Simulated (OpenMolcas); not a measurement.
# Re⁴⁺ among point charges: CASSCF and CASPT2 levels and susceptibility, part 2 of 2

How does a field of 5 point charges split the states of Re⁴⁺, and what χT follows?

OpenMolcas 26.06; ANO-RCC-VTZP, DKH2, active space 3 electrons in 5 orbitals (5d), orbitals: per spin and parity. Surroundings: 5 point charges of -2 e arranged as a square pyramid (C4v), 2.27 Å from the ion, with the axial distance 1.952 Å. The steps go on from the part before.

### 6 CASPT2: IPEA 0.25, imaginary shift 0.1 (closed shells correlated: 4f 5s 5p)

a.inp reads:

```
>>> COPY JOB001 $Project.JobIph
&CASPT2
Multistate=10 1 2 3 4 5 6 7 8 9 10
NoMult
Frozen=23
IPEA=0.25
Imaginary=0.1
MaxIter=60
WThr=0.0 0.3 0.05
PrWF=0.5
NoMix
>>> COPY JOB002 $Project.JobIph
&CASPT2
Multistate=40 1 2 3 4 5 6 7 8 9 10 11 12 13 14 15 16 17 18 19 20 21 22
23 24 25 26 27 28 29 30 31 32 33 34 35 36 37 38 39 40
NoMult
Frozen=23
IPEA=0.25
Imaginary=0.1
MaxIter=60
WThr=0.0 0.3 0.05
PrWF=0.5
NoMix
```

What it wrote:

```text
Orbital specifications:
      -----------------------

      Symmetry species                           1
                                                 a
      Frozen orbitals                           23
      Inactive orbitals                         11
      Active orbitals                            5
      Secondary orbitals                        65
      Deleted orbitals                           0
      Number of basis functions                104
Type of calculation                        SS-CASPT2
      Fock operator                              state-specific
      IPEA shift                                 0.25
      Real shift                                 0.00
      Imaginary shift                            0.10
      The input orbitals will be transformed to quasi-canonical
Reference energy:      -16683.0746251508
      E2 (Non-variational):      -1.0936341846
      Shift correction:          -0.0001183012
      E2 (Variational):          -1.0937524858
      Total energy:          -16684.1683776366
      Residual norm:              0.0000000824
      Reference weight:           0.91695
      Contributions to the CASPT2 correlation energy
      Active & Virtual Only:         -0.0136928343
      One Inactive Excited:          -0.1720251489
      Two Inactive Excited:          -0.9079162014
Reference energy:      -16683.0699342329
      E2 (Non-variational):      -1.0952614057
      Shift correction:          -0.0001292429
      E2 (Variational):          -1.0953906487
      Total energy:          -16684.1653248815
      Residual norm:              0.0000001583
      Reference weight:           0.91583
      Contributions to the CASPT2 correlation energy
      Active & Virtual Only:         -0.0144037986
      One Inactive Excited:          -0.1698884227
      Two Inactive Excited:          -0.9109691845
::    CASPT2 Root  1     Total energy: -16684.16837764
::    CASPT2 Root  2     Total energy: -16684.16532488
::    CASPT2 Root  3     Total energy: -16684.16532489
::    CASPT2 Root  4     Total energy: -16684.16120156
::    CASPT2 Root  5     Total energy: -16684.13864283
::    CASPT2 Root  6     Total energy: -16684.13599236
::    CASPT2 Root  7     Total energy: -16684.13599237
::    CASPT2 Root  8     Total energy: -16684.10269380
::    CASPT2 Root  9     Total energy: -16684.08200883
::    CASPT2 Root 10     Total energy: -16684.08200884
Orbital specifications:
      -----------------------

      Symmetry species                           1
                                                 a
      Frozen orbitals                           23
      Inactive orbitals                         11
      Active orbitals                            5
      Secondary orbitals                        65
      Deleted orbitals                           0
      Number of basis functions                104
Type of calculation                        SS-CASPT2
      Fock operator                              state-specific
      IPEA shift                                 0.25
      Real shift                                 0.00
      Imaginary shift                            0.10
      The input orbitals will be transformed to quasi-canonical
Reference energy:      -16683.0107377580
      E2 (Non-variational):      -1.1057264200
      Shift correction:          -0.0001896457
      E2 (Variational):          -1.1059160657
      Total energy:          -16684.1166538238
      Residual norm:              0.0000009896
      Reference weight:           0.91127
      Contributions to the CASPT2 correlation energy
      Active & Virtual Only:         -0.0255016305
      One Inactive Excited:          -0.1673590351
      Two Inactive Excited:          -0.9128657543
Reference energy:      -16683.0107377580
      E2 (Non-variational):      -1.1057264379
      Shift correction:          -0.0001896462
      E2 (Variational):          -1.1059160842
      Total energy:          -16684.1166538422
      Residual norm:              0.0000009896
      Reference weight:           0.91127
      Contributions to the CASPT2 correlation energy
      Active & Virtual Only:         -0.0255016464
      One Inactive Excited:          -0.1673590372
      Two Inactive Excited:          -0.9128657543
::    CASPT2 Root  1     Total energy: -16684.11665382
::    CASPT2 Root  2     Total energy: -16684.11665384
::    CASPT2 Root  3     Total energy: -16684.11304598
::    CASPT2 Root  4     Total energy: -16684.11285604
::    CASPT2 Root  5     Total energy: -16684.11202731
::    CASPT2 Root  6     Total energy: -16684.11202730
::    CASPT2 Root  7     Total energy: -16684.11141217
::    CASPT2 Root  8     Total energy: -16684.10780162
::    CASPT2 Root  9     Total energy: -16684.10508212
::    CASPT2 Root 10     Total energy: -16684.10604072
::    CASPT2 Root 11     Total energy: -16684.10604073
::    CASPT2 Root 12     Total energy: -16684.10386651
::    CASPT2 Root 13     Total energy: -16684.10316582
::    CASPT2 Root 14     Total energy: -16684.09432599
::    CASPT2 Root 15     Total energy: -16684.09024961
::    CASPT2 Root 16     Total energy: -16684.09024957
::    CASPT2 Root 17     Total energy: -16684.08819286
::    CASPT2 Root 18     Total energy: -16684.07693720
::    CASPT2 Root 19     Total energy: -16684.07732283
::    CASPT2 Root 20     Total energy: -16684.07069654
::    CASPT2 Root 21     Total energy: -16684.07069652
::    CASPT2 Root 22     Total energy: -16684.07087169
::    CASPT2 Root 23     Total energy: -16684.06775248
::    CASPT2 Root 24     Total energy: -16684.06775249
::    CASPT2 Root 25     Total energy: -16684.05674740
::    CASPT2 Root 26     Total energy: -16684.04702660
::    CASPT2 Root 27     Total energy: -16684.04566269
::    CASPT2 Root 28     Total energy: -16684.04566269
::    CASPT2 Root 29     Total energy: -16684.04042003
::    CASPT2 Root 30     Total energy: -16684.03322555
```

This run: 89 s of run time, 1 thread, shared host.

SS-CASPT2: lowest energy less the reference's lowest, -1.0938 hartree; reference weights 0.897 to 0.917.

States without spin-orbit coupling:

```csv
state,degeneracy,E (cm-1),free-ion L (%)
quartet,1,0,F (100)
quartet,2,670,F (96)
quartet,1,1575,F (63)
quartet,1,6526,F (100)
quartet,2,7108,F (97)
doublet,2,11352,G (35)
doublet,1,12144,G (62)
doublet,1,12186,H (55)
doublet,2,12367,G (60)
doublet,1,12502,G (78)
doublet,1,13295,G (73)
doublet,2,13681,G (43)
doublet,1,13892,G (88)
doublet,1,14159,H (49)
doublet,1,14312,H (58)
quartet,1,14416,P (63)
doublet,1,16252,D (54)
doublet,2,17147,H (39)
doublet,1,17599,P (77)
quartet,2,18956,P (93)
doublet,1,19984,D (65)
doublet,1,20069,H (45)
doublet,1,21400,H (47)
doublet,2,21439,H (72)
```

With spin-orbit coupling:

```tsv
E (cm-1)	Degeneracy	2S+1	g
0	2	4	0.62 1.01 1.01
1880	2	4	0.62 0.75 0.75
4650	2	4	0.02 2.74 2.74
5990	2	4	0.96 3.06 3.06
6450	2	4	0.56 1.05 1.05
8630	2	4	0.32 4.32 4.32
8940	2	4	1.63 3.43 3.43
10180	2	4	0.06 2.78 2.78
10990	2	4	2.20 2.20 2.22
12650	2	4	1.56 1.56 2.92
13280	2	2	1.03 1.48 1.48
14140	2	4	2.88 2.88 3.02
14320	2	2	1.98 1.98 4.35
14990	2	4	2.98 2.98 5.60
16210	2	2	1.05 2.23 2.23
16300	2	2	0.67 0.67 2.91
17410	2	2	1.71 1.76 1.76
18330	2	2	1.75 1.75 2.31
19010	2	2	1.25 2.84 2.84
19570	2	2	1.03 2.69 2.69
19850	2	2	2.43 2.43 2.51
20260	2	2	1.39 1.93 1.93
20760	2	2	0.57 0.57 1.58
21680	2	2	0.22 0.22 3.15
```

Powder χT (cm³ K/mol): 0.08 at 2 K, 0.08 at 5 K, 0.08 at 10 K, 0.08 at 20 K, 0.08 at 50 K, 0.09 at 100 K, 0.09 at 150 K, 0.10 at 200 K, 0.10 at 250 K, 0.11 at 300 K.

### 7 The methods side by side

A. CASSCF
B. SS-CASPT2, IPEA 0.25, imaginary shift 0.1 (closed shells correlated: 4f 5s 5p)

```csv
method,ground state,first state of that spin (cm-1),first gap with spin-orbit (cm-1),χT at 300 K
A,quartet,quartet 1030,1845.2,0.12
B,quartet,quartet 670,1876.9,0.11
```

### 8 What came out

The summary covers parts 1 to 2.

| quantity | value |
| --- | --- |
| method | SS-CASPT2, IPEA 0.25, imaginary shift 0.1 (closed shells correlated: 4f 5s 5p) |
| spin-free ground state | quartet, 1-fold in its orbital part |
| first state of the same spin within the active space | quartet at 670 cm⁻¹ |
| lowest level | 2-fold, g = 0.62, 1.01, 1.01 |
| next level | 1876.9 cm⁻¹ |
| χT at 300 K | 0.11 cm³ K/mol |
| effective moment at 300 K | 0.93 μB |

Cost by method:

```csv
method,time of its own steps,time with the reference
A. CASSCF,30 s,30 s
"B. SS-CASPT2, IPEA 0.25, imaginary shift 0.1, +4f 5s 5p",89 s,2 min
```

Times are of one thread on a shared host.

In words: The spin-free ground state (quartet) comes to 100 % from free-ion F terms and keeps the highest spin of the shell. χT at 300 K is 0.11, against 1.88 cm³ K/mol for the spin alone, so spin-orbit coupling lowers it. The field of point charges can differ much from that of real complexes. Point charges carry no covalency, so the field is a model and not that of real ligands.

Timing: of two timed runs behind this, the shorter took 30 s of wall time and the longer 89 s, on one thread (processor not recorded).
